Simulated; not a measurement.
# SiGe: interstitial Si, part 2 of 4

Aim: put interstitial Si into a supercell of SiGe (P6_3mc host), relax it, and see where its spin, its levels and any extra charge sit.

DFT PBE, scalar-relativistic, plane waves, PAW.

## Step 4: The neutral defect

File input.yaml:

```yaml
crystal:
  lattice:
    - [-5.856677, 3.381354, 6.450783]
    - [5.856677, -3.381354, 6.450783]
    - [5.856677, 10.144062, -6.450783]
  atoms:
    - { symbol: Si, position: [0.60412753, 0.2700492891, -0.0011580423] }
    - { symbol: Si, position: [0.1030857967, 0.7678781385, -0.0025587877] }
    - { symbol: Si, position: [0.9355245253, 0.1026380055, 0.1628159113] }
    - { symbol: Si, position: [0.4400385255, 0.6038390441, 0.1671086112] }
    - { symbol: Si, position: [0.2733901409, 0.9340530431, 0.3331231894], spin: 0.2 }
    - { symbol: Si, position: [0.7693541774, 0.4394396405, 0.3331111619] }
    - { symbol: Si, position: [0.6059950084, 0.7698090324, 0.4991597083] }
    - { symbol: Si, position: [0.105699391, 0.2726950901, 0.5033301685] }
    - { symbol: Si, position: [0.9383437597, 0.6042655271, 0.667338897] }
    - { symbol: Si, position: [0.4386250525, 0.1034862101, 0.6688196832] }
    - { symbol: Si, position: [0.270307113, 0.4369261506, 0.8328032192] }
    - { symbol: Si, position: [0.7706657874, 0.9371994074, 0.8334008092] }
    - { symbol: Si, position: [0.0234023985, 0.3557450177, 6.6367e-06] }
    - { symbol: Si, position: [0.5105635772, 0.8498981271, -0.0070070613] }
    - { symbol: Si, position: [0.3577590978, 0.1878043463, 0.1666772817] }
    - { symbol: Si, position: [0.856903408, 0.6868555681, 0.1660945517] }
    - { symbol: Si, position: [0.6954248873, 0.0227198091, 0.3331174387] }
    - { symbol: Si, position: [0.1926734789, 0.5115895191, 0.3331232946] }
    - { symbol: Si, position: [0.0238297563, 0.8537544381, 0.5001541515] }
    - { symbol: Si, position: [0.5242104706, 0.3541854563, 0.4995413612] }
    - { symbol: Si, position: [0.3564608129, 0.6887263773, 0.666225843] }
    - { symbol: Si, position: [0.8505659787, 0.1899420182, 0.6732687218] }
    - { symbol: Si, position: [0.6873780309, 0.5210579344, 0.8336654398] }
    - { symbol: Si, position: [0.1868640142, 0.0204857869, 0.8325504255] }
    - { symbol: Ge, position: [0.4163908309, 0.0833587856, -0.0017862874] }
    - { symbol: Ge, position: [0.9177185543, 0.5829435923, -0.0009743397] }
    - { symbol: Ge, position: [0.743413783, 0.9120856789, 0.1583560127] }
    - { symbol: Ge, position: [0.2536217526, 0.4158436797, 0.166110785] }
    - { symbol: Ge, position: [0.0890623854, 0.7414251485, 0.3331481719], spin: 0.2 }
    - { symbol: Ge, position: [0.5869185877, 0.2497458737, 0.3331095954] }
    - { symbol: Ge, position: [0.4206123121, 0.5827544237, 0.5001058828] }
    - { symbol: Ge, position: [0.9180772303, 0.0866928346, 0.5078870679] }
    - { symbol: Ge, position: [0.7512831442, 0.4181988045, 0.6680004669] }
    - { symbol: Ge, position: [0.2517718141, 0.9168800032, 0.6671813397] }
    - { symbol: Ge, position: [0.0846580378, 0.250479209, 0.8336404679] }
    - { symbol: Ge, position: [0.5841349778, 0.7499488435, 0.832530313] }
    - { symbol: Ge, position: [0.8331546989, 0.169782438, -0.0039129351] }
    - { symbol: Ge, position: [0.3313436246, 0.6639245458, -0.0007647026] }
    - { symbol: Ge, position: [0.1693107855, -0.0018956928, 0.1637317982], spin: 0.2 }
    - { symbol: Ge, position: [0.6683850532, 0.5001024285, 0.1658272588] }
    - { symbol: Ge, position: [0.5084355642, 0.8341009207, 0.3331215087] }
    - { symbol: Ge, position: [-0.0023125523, 0.3336841975, 0.3331182834] }
    - { symbol: Ge, position: [0.8355151337, 0.6673990954, 0.5004231237] }
    - { symbol: Ge, position: [0.3387295165, 0.1675133772, 0.5025609294], spin: 0.2 }
    - { symbol: Ge, position: [0.1700534399, 0.5066449826, 0.6700320059] }
    - { symbol: Ge, position: [0.6650616536, -0.0022001809, 0.667016687] }
    - { symbol: Ge, position: [0.5002727555, 0.3344585169, 0.8334482241] }
    - { symbol: Ge, position: [-1.9331e-05, 0.8340846327, 0.8327602011] }
    - { symbol: Si, position: [0.0215853694, 1.0232631107, 0.3330998687], spin: 0.2 }
magnetization:
  spin_polarized: true
basis:
  ecutwfc: 420
  fft_grid_basis: typed
kpoints:
  mp_grid: { grid: [2, 2, 2] }
hamiltonian:
  xc: pbe
  pseudopotentials: { kind: paw }
scf:
  occupations: { method: gaussian, width: 0.05 }
output:
  forces: true
  stress: false
  eigenvalues: true
  bader: true
  write_density: true
  volumetric_format: npy
  populations: true
```

Started as:

```
> dft run input.yaml --threads 8 --pin off --max-ram 16384MiB --backend cpu --events-out ev --progress --plain --runs-dir out
```

The log of the run:

```text
Warning: RAYON_NUM_THREADS=8 ignored (pool sized by the plan → 8); use --threads N
[... 9 set-up lines as earlier in the session ...]
Crystal: 49 atoms, lattice volume = 1021.985 Å³
Basis set: ecut = 420 eV, 20009 PW (Γ), exchange–correlation on 128×128×180 points (8 copies of the dense FFT grid, shifted against one another)
Bands: 268, of which v1, the nominal top of the filled ones, is band 218 counted from 1 (217 counted from 0)
[... 2 set-up lines as earlier in the session ...]
Magnetic group: BNS 1.1 (UNI 1), of the structure as read, at distance tolerance 1.0e-4 Å
k-points: 8
[... 6 set-up lines as earlier in the session ...]
Starting moments: Σ|m| = 1 μB on 5 of 49 sites
[... 2 set-up lines as earlier in the session ...]
SCF iter   1: F=—  HF=-118971.545361 eV  |F-HF|=—  |Δ(HF+E_count)|=         —  Δρ=2.04e-2 (↑2.01e-2 ↓2.04e-2)  dr2=1.41e1  dr2_m=2.40e-1  M=0.139 μB ∫|m|=0.186 μB  β_m=0.30  ethr=3.10e-3  ⟨swp⟩=6.0  Hψ=16524  notcnv=0  defer=41
preconditioner: auto → Kerker (q_TF=auto, 2.367 Å⁻¹)  [metal: Δε(μ)=0.036 eV  Ē_g=8.152 eV  σ=0.050 eV  W_gap=0.39  n_scr=220 (ndim 8)  ℏωp=16.3 eV  f_vac=0.000  D(μ)=8.94/eV (n_scr^D=32)]
spin=Collinear: Kerker preconditioning applied to the charge; magnetization (m = ρ↑ − ρ↓) channel mixes plain (no charge-response kernel on spin).
SCF iter   2: F=—  HF=-118970.755894 eV  |F-HF|=—  |Δ(HF+E_count)|=   7.89e-1  Δρ=1.59e-2 (↑1.56e-2 ↓1.59e-2)  dr2=9.25e0  dr2_m=1.20e-1  M=0.104 μB ∫|m|=0.145 μB  β_m=0.30  ethr=3.10e-3  ⟨swp⟩=1.0  Hψ=4944  notcnv=0  defer=48
SCF iter   3: F=—  HF=-118969.049121 eV  |F-HF|=—  |Δ(HF+E_count)|=    1.71e0  Δρ=4.24e-3 (↑3.78e-3 ↓4.24e-3)  dr2=5.55e-1  dr2_m=5.96e-2  M=0.061 μB ∫|m|=0.104 μB  β_m=0.30  ethr=2.12e-3  ⟨swp⟩=2.0  Hψ=4610  notcnv=0  defer=74
SCF iter   4: F=—  HF=-118969.022309 eV  |F-HF|=—  |Δ(HF+E_count)|=   2.68e-2  Δρ=2.99e-3 (↑2.90e-3 ↓2.99e-3)  dr2=3.11e-1  dr2_m=2.97e-2  M=0.047 μB ∫|m|=0.083 μB  β_m=0.30  ethr=1.27e-4  ⟨swp⟩=2.5  Hψ=7223  notcnv=0  defer=662
SCF iter   5: F=—  HF=-118969.108572 eV  |F-HF|=—  |Δ(HF+E_count)|=   8.63e-2  Δρ=1.75e-3 (↑1.75e-3 ↓1.60e-3)  dr2=6.27e-2  dr2_m=1.49e-2  M=0.035 μB ∫|m|=0.066 μB  β_m=0.30  ethr=7.13e-5  ⟨swp⟩=3.0  Hψ=7252  notcnv=0  defer=662
SCF iter   6: F=—  HF=-118969.146339 eV  |F-HF|=—  |Δ(HF+E_count)|=   3.78e-2  Δρ=1.01e-3 (↑9.84e-4 ↓1.01e-3)  dr2=1.22e-2  dr2_m=7.44e-3  M=0.028 μB ∫|m|=0.053 μB  β_m=0.30  ethr=1.44e-5  ⟨swp⟩=2.0  Hψ=7201  notcnv=0  defer=662
SCF iter   7: F=—  HF=-118969.153210 eV  |F-HF|=—  |Δ(HF+E_count)|=   6.87e-3  Δρ=7.33e-4 (↑6.27e-4 ↓7.33e-4)  dr2=1.50e-3  dr2_m=3.73e-3  M=0.022 μB ∫|m|=0.042 μB  β_m=0.30  ethr=2.79e-6  ⟨swp⟩=2.0  Hψ=7120  notcnv=0  defer=662
Mixer restart at iter 7: flushing history
spin-set hold released at iteration 7 (site moments contracting): the magnetisation degrees of freedom join the quasi-Newton model from the next iteration; the mixer history was flushed
SCF iter   8: F=—  HF=-118969.152909 eV  |F-HF|=—  |Δ(HF+E_count)|=   3.01e-4  Δρ=4.95e-4 (↑4.60e-4 ↓4.95e-4)  dr2=9.74e-4  dr2_m=1.88e-3  M=0.017 μB ∫|m|=0.034 μB  β_m=0.53  ethr=3.43e-7  ⟨swp⟩=2.0  Hψ=6920  notcnv=0  defer=662
SCF iter   9: F=—  HF=-118969.154384 eV  |F-HF|=—  |Δ(HF+E_count)|=   1.48e-3  Δρ=1.27e-4 (↑1.22e-4 ↓1.27e-4)  dr2=2.58e-4  dr2_m=1.00e-4  M=0.007 μB ∫|m|=0.016 μB  β_m=0.61  ethr=2.23e-7  ⟨swp⟩=2.0  Hψ=7126  notcnv=0  defer=662
SCF iter  10: F=—  HF=-118969.154797 eV  |F-HF|=—  |Δ(HF+E_count)|=   4.13e-4  Δρ=3.58e-5 (↑3.54e-5 ↓3.58e-5)  dr2=7.66e-5  dr2_m=2.79e-6  M=0.002 μB ∫|m|=0.006 μB  β_m=0.80  ethr=5.92e-8  ⟨swp⟩=3.0  Hψ=8500  notcnv=0  defer=662
SCF iter  11: F=—  HF=-118969.154764 eV  |F-HF|=—  |Δ(HF+E_count)|=   3.23e-5  Δρ=7.68e-6 (↑7.68e-6 ↓7.46e-6)  dr2=5.45e-6  dr2_m=9.11e-8  M=-0.000 μB ∫|m|=0.001 μB  β_m=0.90  ethr=1.76e-8  ⟨swp⟩=2.0  Hψ=5868  notcnv=0  defer=662
SCF iter  12: F=—  HF=-118969.154767 eV  |F-HF|=—  |Δ(HF+E_count)|=   2.11e-6  Δρ=2.73e-6 (↑2.73e-6 ↓2.65e-6)  dr2=7.93e-7  dr2_m=1.65e-8  M=-0.000 μB ∫|m|=0.001 μB  β_m=0.95  ethr=1.25e-9  ⟨swp⟩=2.0  Hψ=5198  notcnv=0  defer=662
SCF iter  13: F=—  HF=-118969.154767 eV  |F-HF|=—  |Δ(HF+E_count)|=   1.79e-7  Δρ=1.23e-6 (↑1.23e-6 ↓1.23e-6)  dr2=1.53e-7  dr2_m=3.21e-10  M=-0.000 μB ∫|m|=0.000 μB  β_m=0.86  ethr=1.82e-10  ⟨swp⟩=2.0  Hψ=7118  notcnv=0  defer=662
SCF iter  14: F=-118969.154767 eV  HF=-118969.154767 eV  |F-HF|=3.75e-8  |Δ(HF+E_count)|=   1.77e-8  Δρ=6.65e-7 (↑6.65e-7 ↓6.55e-7)  dr2=5.14e-8  dr2_m=3.51e-10  M=0.000 μB ∫|m|=0.000 μB  ethr=2.29e-11  ⟨swp⟩=10.6  Hψ=19789  notcnv=0
SCF 1 converged in 14 iterations: F = -118969.154767 eV  dr2 = 5.14e-8
WARN: the starting moments were not kept: the SCF closed with an absolute magnetisation of 5.6e-5 μB, where they sum to 1 μB in size (5 sites). That is at most 0.1 of that sum. Measured as dr2_m measures the in/out step, that magnetisation stands 5.3e-11 eV from none, at or under the dr2_threshold of 1.0e-7 eV: it is no larger than a step whose dr2_m would equal this threshold. The system may hold no moment; this SCF shows only that its start led to no more than that. To try another start: raise the starting moments (crystal.atoms[].spin, magnetization.per_species, magnetization.initial_magnetization, or on a non-collinear deck that types none of these the spinor_matrix: blocks that start its atoms; where the total moment is fixed, keep their sum and leave initial_magnetization as it is; typed ones take the place of any that the run laid by itself, positive ones on a crystal's lanthanoids without a Hubbard term where scf.initial_density.shell_occupations: [] is typed) or, if the notice of its spin-set hold's release reads "site moments contracting" or "site moments show no strong build", lengthen the hold (scf.mixing.spin_hold: { on: { confirm: 4 } }). Each may lead to a state that holds a moment. A second SCF, from the converged charge density, with the starting moments and any scf.initial_density.shell_occupations laid on it anew, would have followed, and was not run: the deck does not ask for one (magnetization.retry_lost_moments is false, the default). To let it run, set magnetization.retry_lost_moments: true and run the deck again, where that key's refused combinations let it; where memory then withholds it, that run's warning says so.
SCF converged after 14 iterations
Magnetization: 0.0000 μB (218.0000 up, 218.0000 down)
Absolute magnetization: 0.0001 μB (∫|ρ↑−ρ↓|, with the PAW one-centre terms)
Spin contamination: 0.0000 ħ² per cell (⟨S²⟩ above its minimum at these occupations)
Per-site moments (μB) at R_I (Å): [(-1.4850032852061415e-7, 0.9830968895677593), (-3.240062024924888e-7, 0.9824452211520639), (-5.202748624235281e-7, 0.9975184101053652), (-1.5927849175896414e-7, 0.9851119295950252), (5.328637659244546e-6, 1.001271410471509), (-3.0650447336466354e-7, 0.9852793170797077), (-1.5377559477446477e-7, 0.9846695504646562), (-5.237713863740169e-7, 0.9976130670105365), (-1.5162743904624023e-7, 0.9830744267163934), (-3.2113248282547233e-7, 0.9822509418017824), (-4.302802924246351e-8, 0.9827091316183539), (-4.599601730279107e-8, 0.9826439759298924), (2.4109584193632514e-8, 0.9838465198043819), (2.8820988365692247e-8, 0.9811866758381204), (-4.1167179996800296e-7, 0.9840609781568646), (-4.649393954934749e-7, 0.9857066142982811), (2.854739384163491e-8, 0.9877161870856723), (-1.3099199869765424e-6, 0.9827629772440443), (-4.568093824814171e-7, 0.9857187718524426), (-4.0403252273683766e-7, 0.9839801654372812), (2.053301130189271e-8, 0.9837192884022572), (1.4741068488169077e-8, 0.9810541037772377), (-2.2421624968083603e-8, 0.9853063139142236), (-2.059145508150888e-8, 0.9851775740735701), (-8.847338081617974e-9, 0.9814520629056411), (-4.696987028223978e-8, 0.9841716250868986), (-9.41036115079551e-8, 0.9920243410330332), (4.082749524612129e-8, 0.9828719370270589), (3.668653912052749e-7, 0.9889488486093866), (-1.8880112666092416e-8, 0.9870109832896059), (4.056665835987577e-8, 0.9827629772440443), (-1.0223645683529196e-7, 0.9921989336554254), (-4.319296357544135e-9, 0.9813838252258807), (-4.794580848222707e-8, 0.9840781289329181), (1.0931661810654992e-8, 0.9810541037772377), (1.2127493084398823e-8, 0.9811866758381204), (-1.6330824572528177e-7, 0.9830968895677593), (-1.506539693486038e-8, 0.9824452211520639), (4.868276945365041e-7, 0.9873393461469034), (-9.717767037319998e-8, 0.9851119295950252), (-4.144920410641717e-7, 0.9858459392300783), (-1.1083021442486338e-7, 0.9874019180461762), (-9.4813304262373e-8, 0.9846695504646562), (4.869572822085945e-7, 0.9873274765190775), (-1.786960083653954e-7, 0.9830744267163934), (-1.5139496245487033e-8, 0.9822509418017824), (9.474746511806146e-9, 0.9855342191766236), (9.655129543308367e-9, 0.9856119093220449), (5.431767981869618e-6, 1.0382975677060244)]
Free energy (F): -118969.154767 eV
Harris-Foulkes:  -118969.154767 eV  (|F-HF|=3.75e-8)
Internal energy: -118969.144792 eV  (E = F + TS)
E sigma→0 (E₀):  -118969.149779 eV
Entropy (-TS):   -0.009974 eV (-0.204 meV/atom)
Fermi energy:    8.284625 eV
--- Per-component energies (eV) ---
  E_band       = -3544.861179
  E_kinetic    = 3692.770819
  E_local      = -63425.997692  (includes V_loc(G=0)·N_el)
  E_nonlocal   = 10705.364601
  E_hartree    = 27899.943349
  E_xc         = -3199.043094
  E_vxc        = -2727.233307  (∫ρ·V_xc dr)
  E_paw        = -61303.857202  (= ΣΔE_a)
  E_vpaw       = -7589.651202  (= ΣTr[D̂ρ^β])
  E_aug_tail   = 0.007792  (compensation charges beyond the density's cutoff)
  E_ewald      = -33338.333366
  E_smearing   = -0.009974  (= −TS)
  E_closure    = 0.000000  (closes the sum)
  Σ components = -118969.154767   (vs F -118969.154767, Δ=0.00e0)
--- Forces (eV/Å), atoms counted from 1 ---
  atom   1  Si    -0.01035467     0.00470918     0.00431093
  atom   2  Si     0.00341951     0.00244625    -0.00015438
  atom   3  Si     0.00573769     0.00226845     0.00236051
  atom   4  Si    -0.00494980    -0.00190367     0.00495006
  atom   5  Si     0.00182858     0.00250582    -0.00411153
  atom   6  Si    -0.00480298     0.00579596     0.00450683
  atom   7  Si     0.00653124    -0.00262665     0.00592370
  atom   8  Si     0.00616887    -0.00338981     0.00741852
  atom   9  Si    -0.00801174     0.01067767     0.00371269
  atom  10  Si     0.00057046    -0.00581661     0.00456715
  atom  11  Si    -0.00173607    -0.00793329     0.00146754
  atom  12  Si     0.00639477     0.00473466     0.00177990
  atom  13  Si    -0.00071343    -0.00061839    -0.00915386
  atom  14  Si     0.00075990    -0.00422488    -0.00671742
  atom  15  Si    -0.00043962     0.00816341    -0.00279475
  atom  16  Si     0.00273655     0.00129212    -0.00370403
  atom  17  Si    -0.00491812     0.00103391     0.00576027
  atom  18  Si    -0.00358517     0.00046633    -0.01015373
  atom  19  Si     0.00047889    -0.00314446     0.00026930
  atom  20  Si    -0.00579941    -0.00323130    -0.00296445
  atom  21  Si    -0.00336647    -0.00340572    -0.00764989
  atom  22  Si     0.00032297    -0.00256316    -0.00280375
  atom  23  Si    -0.00084957    -0.00247239    -0.00421263
  atom  24  Si     0.00386333    -0.00130278    -0.00631767
  atom  25  Ge    -0.00400488     0.00277697    -0.00015277
  atom  26  Ge    -0.00812579     0.00182192     0.00257311
  atom  27  Ge     0.00181848    -0.00676455    -0.00198612
  atom  28  Ge     0.00488282     0.00092124     0.00107884
  atom  29  Ge    -0.01080776     0.00480290     0.01436343
  atom  30  Ge     0.00774843    -0.00589510    -0.00075563
  atom  31  Ge     0.00566971    -0.00260644     0.00055864
  atom  32  Ge     0.01023871     0.00341724    -0.00015948
  atom  33  Ge    -0.00064917     0.00332926    -0.00024727
  atom  34  Ge    -0.00235473     0.00437900     0.00077739
  atom  35  Ge    -0.00050831     0.00461809     0.00215236
  atom  36  Ge     0.00014171     0.00299669     0.00046807
  atom  37  Ge     0.00199924    -0.00372359    -0.00462964
  atom  38  Ge     0.00324815    -0.00333819    -0.00333063
  atom  39  Ge    -0.00857290    -0.00317641     0.00757589
  atom  40  Ge     0.00362103    -0.00214042    -0.00063000
  atom  41  Ge     0.00273364     0.00057801    -0.00028323
  atom  42  Ge    -0.00086404     0.00092910     0.00109559
  atom  43  Ge    -0.00799251    -0.00099230     0.00073364
  atom  44  Ge    -0.00581155     0.00579439     0.00431938
  atom  45  Ge     0.00394877     0.00186181    -0.00357781
  atom  46  Ge    -0.00154958     0.00083355    -0.00265398
  atom  47  Ge    -0.00046883    -0.00222810    -0.00527790
  atom  48  Ge     0.00099822     0.00169417    -0.00398903
  atom  49  Si     0.01537573    -0.01134953     0.00568719
  max |Σ_I F_I| component: 6.45e-7 eV/Å
--- Band table (eV; the first three rows and the last of 16) ---
[... 4 lines left out ...]
--- Löwdin populations: 49 sites ---
  site symbol       q [e]    m [muB]
     0     Si      3.8887    -0.0000
     1     Si      3.8890    -0.0000
     2     Si      3.8934    -0.0000
     3     Si      3.8942    -0.0000
     4     Si      3.8908     0.0000
     5     Si      3.8916    -0.0000
     6     Si      3.8942    -0.0000
     7     Si      3.8935    -0.0000
     8     Si      3.8887    -0.0000
     9     Si      3.8889    -0.0000
    10     Si      3.8904    -0.0000
    11     Si      3.8903    -0.0000
    12     Si      3.8868     0.0000
    13     Si      3.8981     0.0000
    14     Si      3.8917    -0.0000
    15     Si      3.8934    -0.0000
    16     Si      3.8990     0.0000
    17     Si      3.9066    -0.0000
    18     Si      3.8934    -0.0000
    19     Si      3.8916    -0.0000
    20     Si      3.8868     0.0000
    21     Si      3.8981     0.0000
    22     Si      3.8903    -0.0000
    23     Si      3.8903    -0.0000
    24     Ge     14.0509    -0.0000
    25     Ge     14.0515    -0.0000
    26     Ge     14.0365    -0.0000
    27     Ge     14.0556     0.0000
    28     Ge     14.0372     0.0000
    29     Ge     14.0513     0.0000
    30     Ge     14.0555     0.0000
    31     Ge     14.0365    -0.0000
    32     Ge     14.0509    -0.0000
    33     Ge     14.0515    -0.0000
    34     Ge     14.0550     0.0000
    35     Ge     14.0550     0.0000
    36     Ge     14.0598    -0.0000
    37     Ge     14.0515    -0.0000
    38     Ge     14.0323     0.0000
    39     Ge     14.0505    -0.0000
    40     Ge     14.0665    -0.0000
    41     Ge     14.0333    -0.0000
    42     Ge     14.0505    -0.0000
    43     Ge     14.0323     0.0000
    44     Ge     14.0599    -0.0000
    45     Ge     14.0515    -0.0000
    46     Ge     14.0555     0.0000
    47     Ge     14.0555     0.0000
    48     Si      3.7665     0.0000
  spilling = 0.003732 (of n_electrons = 436.000000)
--- Bader charges: 49 sites ---
  site symbol  charge [e]  shift [e]    m [muB]
     0     Si      0.2823     0.0016     0.0000
     1     Si      0.2900     0.0013     0.0000
     2     Si      0.1701     0.0040     0.0000
     3     Si      0.2773     0.0016     0.0000
     4     Si      0.1789     0.0041     0.0000
     5     Si      0.2844     0.0014     0.0000
     6     Si      0.2777     0.0016     0.0000
     7     Si      0.1702     0.0040     0.0000
     8     Si      0.2824     0.0016     0.0000
     9     Si      0.2905     0.0013     0.0000
    10     Si      0.2893     0.0013     0.0000
    11     Si      0.2895     0.0013     0.0000
    12     Si      0.2896     0.0014     0.0000
    13     Si      0.2755     0.0016     0.0000
    14     Si      0.2752     0.0019     0.0000
    15     Si      0.2364     0.0029     0.0000
    16     Si      0.2175     0.0031     0.0000
    17     Si      0.2625     0.0018     0.0000
    18     Si      0.2368     0.0029     0.0000
    19     Si      0.2756     0.0018     0.0000
    20     Si      0.2897     0.0014     0.0000
    21     Si      0.2757     0.0016     0.0000
    22     Si      0.2861     0.0016     0.0000
    23     Si      0.2862     0.0016     0.0000
    24     Ge     -0.2775     0.0019     0.0000
    25     Ge     -0.2775     0.0018     0.0000
    26     Ge     -0.2462     0.0025     0.0000
    27     Ge     -0.2790     0.0019     0.0000
    28     Ge     -0.2367     0.0026     0.0000
    29     Ge     -0.2690     0.0021     0.0000
    30     Ge     -0.2792     0.0019     0.0000
    31     Ge     -0.2461     0.0025     0.0000
    32     Ge     -0.2776     0.0019     0.0000
    33     Ge     -0.2778     0.0018     0.0000
    34     Ge     -0.2847     0.0016     0.0000
    35     Ge     -0.2848     0.0016     0.0000
    36     Ge     -0.2783     0.0017     0.0000
    37     Ge     -0.2805     0.0017     0.0000
    38     Ge     -0.2414     0.0021     0.0000
    39     Ge     -0.2656     0.0020     0.0000
    40     Ge     -0.2550     0.0022     0.0000
    41     Ge     -0.2434     0.0019     0.0000
    42     Ge     -0.2661     0.0020     0.0000
    43     Ge     -0.2414     0.0021     0.0000
    44     Ge     -0.2782     0.0017     0.0000
    45     Ge     -0.2809     0.0017     0.0000
    46     Ge     -0.2743     0.0018     0.0000
    47     Ge     -0.2742     0.0018     0.0000
    48     Si      0.1261     0.0016     0.0000
  estimated error of the sums over rays = 4.3e-4 e
```

Run time: 2.5 min. Hardware: 8 threads of Arm Neoverse V2, shared host; peak memory 10 GiB.

Density of the defect cell less that of the perfect one in a lattice plane of the grid's cell (edges 9.35 and 9.35 Å, at 0.333 of the third edge), which holds Si and Ge.

Values in e/Å³, 12 rows by 12 columns:
```
 0.26  0.23  0.04  0.00 -0.04 -0.01  0.00  0.01  0.01  0.01  0.02  0.09
 0.03 -0.31 -0.03  0.02  0.00 -0.28 -2.64  0.49  0.02  0.01  0.00  0.00
-0.26 -3.40  0.24  0.01  0.00 -0.01 -0.03  0.00  0.01  0.00  0.00 -0.01
 0.00  0.49  0.01  0.00  0.00 -0.01  0.00  0.01  0.00  0.00  0.00  0.00
-0.01 -0.01  0.04 -0.01  0.00  0.00  0.00  0.00  0.01  0.00  0.00  0.00
-0.01 -0.01  0.00 -0.03  0.02  0.00  0.00  0.00  0.01 -0.01  0.01  0.00
 0.01 -0.01  0.03  0.03  0.01  0.00  0.00  0.00  0.01  0.00  0.01  0.00
-0.18 -0.09  0.02  0.01  0.00  0.00  0.00 -0.03  0.01  0.00 -0.01  0.11
-0.02  0.00  0.00  0.00  0.00  0.00 -0.14 -0.27  0.13  0.00  0.00  0.00
 0.13  0.09  0.01  0.00  0.00  0.00  0.00  0.01  0.02  0.03  0.01  0.05
 0.33  0.30  0.09 -0.01  0.00  0.00 -0.01 -0.03  0.01  0.00  0.05  0.18
 0.14  0.36  0.16  0.01  0.00 -0.01 -0.01 -0.04  0.04 -0.03  0.06  0.28
```
Columns run along the first of these edges and rows up along the second, over one cell in 12 and 12 even steps from the bottom left corner. Atoms in the plane (fractional): Si at (0.27, 0.93), Si at (0.77, 0.44), Si at (0.70, 0.02), Si at (0.19, 0.51), Ge at (0.09, 0.74), Ge at (0.59, 0.25), Ge at (0.51, 0.83), Ge at (1.00, 0.33), Si at (0.02, 0.02).

(Part 2 of 4 ends here.)
